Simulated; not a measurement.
# Ne⁹⁺ in 1s1: an all-electron calculation

Wanted: eigenvalues, radial structure and energy terms of the neon ion Ne9+.

Program: a radial shooting solver on a logarithmic mesh, Libxc functionals. Level of theory: scalar-relativistic Kohn-Sham, PBEsol, spin-unpolarised, spherical densities, point nucleus. These are calculated values, not measurements, unless marked.

### 1 Starting point

| Item | Value |
| --- | --- |
| element | neon (Z = 10) |
| charge | +9 |
| electrons | 1 |
| configuration | 1s1 |

Outer shells as boxes (Hund's rule):

Ne⁹⁺
```
1s [↑ ]
```

In the logs a row gives level, spin channel, occupation and eigenvalue; Etot, Ekin, Encl (electron-nucleus), Eh (Hartree) and Exc are energies, all in hartree; err is the last residual, it the number of iterations.

### 2 The calculation

The run's settings:

```text
Z 10
configuration 1s1 2s0 2p0
relativity scalar-relativistic
functional pbe_sol,pbe_sol
spin unpolarised
nucleus point
c 137.035999084
```

Launch:

```
$ python run_ks.py task.json out
```

All runs below come from this command, one after another.

Standard output:

```text
1s      1   1.0000         -46.94309183
2s      1   0.0000         -10.97026504
2p      1   0.0000         -10.75486529
Etot -49.371917199449435
Ekin 49.48048102539044
Encl -99.54329165984146
Eh 3.102660103638745
Exc -2.4117666686371653
err 1.961203930766318e-09
it 10
```

Run time: 0.03 s. Hardware: 1 thread of Arm Neoverse N1, shared host; peak memory 0.23 GiB.

Residual by iteration: 3.2e+00, 2.2e+00, 4.4e-03, 4.3e-04, 6.0e-06, 4.5e-08, 7.8e-09, 3.9e-09, 2.0e-09, 2.0e-09.

### 3 Shells

From the orbitals of this run (lengths in bohr):

| level | occupation | energy (eV) | <r> | outermost maximum (interpolated) | 90 % within | nodes |
| --- | --- | --- | --- | --- | --- | --- |
| 1s | 1 | -1277.4 | 0.1513 | 0.100 | 0.269 | 0 |

Radial density 4πr²ρ:

| r (bohr) | 4πr²ρ (e/bohr) |
| --- | --- |
| 0.00584 | 0.1219 |
| 0.00731 | 0.1851 |
| 0.00921 | 0.2829 |
| 0.0115 | 0.4223 |
| 0.0145 | 0.6315 |
| 0.0182 | 0.9176 |
| 0.0229 | 1.325 |
| 0.0287 | 1.846 |
| 0.0359 | 2.498 |
| 0.0453 | 3.290 |
| 0.0566 | 4.097 |
| 0.0714 | 4.844 |
| 0.0894 | 5.296 |
| 0.113 | 5.286 |
| 0.141 | 4.709 |
| 0.176 | 3.649 |
| 0.222 | 2.330 |
| 0.278 | 1.210 |
| 0.351 | 0.4604 |
| 0.439 | 0.1277 |
| 0.554 | 0.02144 |

Electron localisation function: r (bohr), ELF and a bar.

```
  0.00502  1.00 ##############################
  0.00628  1.00 ##############################
  0.00791  1.00 ##############################
  0.00990  1.00 ##############################
   0.0125  1.00 ##############################
   0.0156  1.00 ##############################
   0.0197  1.00 ##############################
   0.0246  1.00 ##############################
   0.0308  1.00 ##############################
   0.0389  1.00 ##############################
   0.0486  1.00 ##############################
   0.0614  1.00 ##############################
   0.0768  1.00 ##############################
   0.0968  1.00 ##############################
    0.121  1.00 ##############################
    0.152  1.00 ##############################
    0.191  1.00 ##############################
    0.239  1.00 ##############################
    0.301  1.00 ##############################
    0.377  1.00 ##############################
    0.476  1.00 ##############################
    0.595  1.00 ##############################
```

Slater integrals of the outer shells (eV):

| integral | shells | value |
| --- | --- | --- |
| F0 | 1s, 1s | 168.86 |

X-ray form factor f at sin θ/λ (1/Å): 0.05: 1.00, 0.15: 0.99, 0.25: 0.99, 0.4: 0.96, 0.6: 0.92, 1: 0.81, 1.5: 0.64.

### 4 Summary of results

| quantity | value |
| --- | --- |
| total energy | -49.37192 hartree |
| exchange-correlation share of it | 4.88 % |
| −T/E | 1.0022 |
| highest occupied level | 1s, -1277.4 eV |
| most extended occupied level | 1s, <r> = 0.151 bohr |
| radius at density 0.001 e/bohr³ | 0.641 bohr |
| maxima of the radial density | 1 |
| ionisation energy, NIST | 1362.2 (theory) eV |

**Reading.** 1 principal shells are occupied and 1 maxima appear in the radial density. Relativity lifts −T/E to 1.002. The top level binds by 1277.4 eV, 94 % of the NIST ionisation energy of 1362.2 eV. Spin polarisation and multiplet splitting are left out.
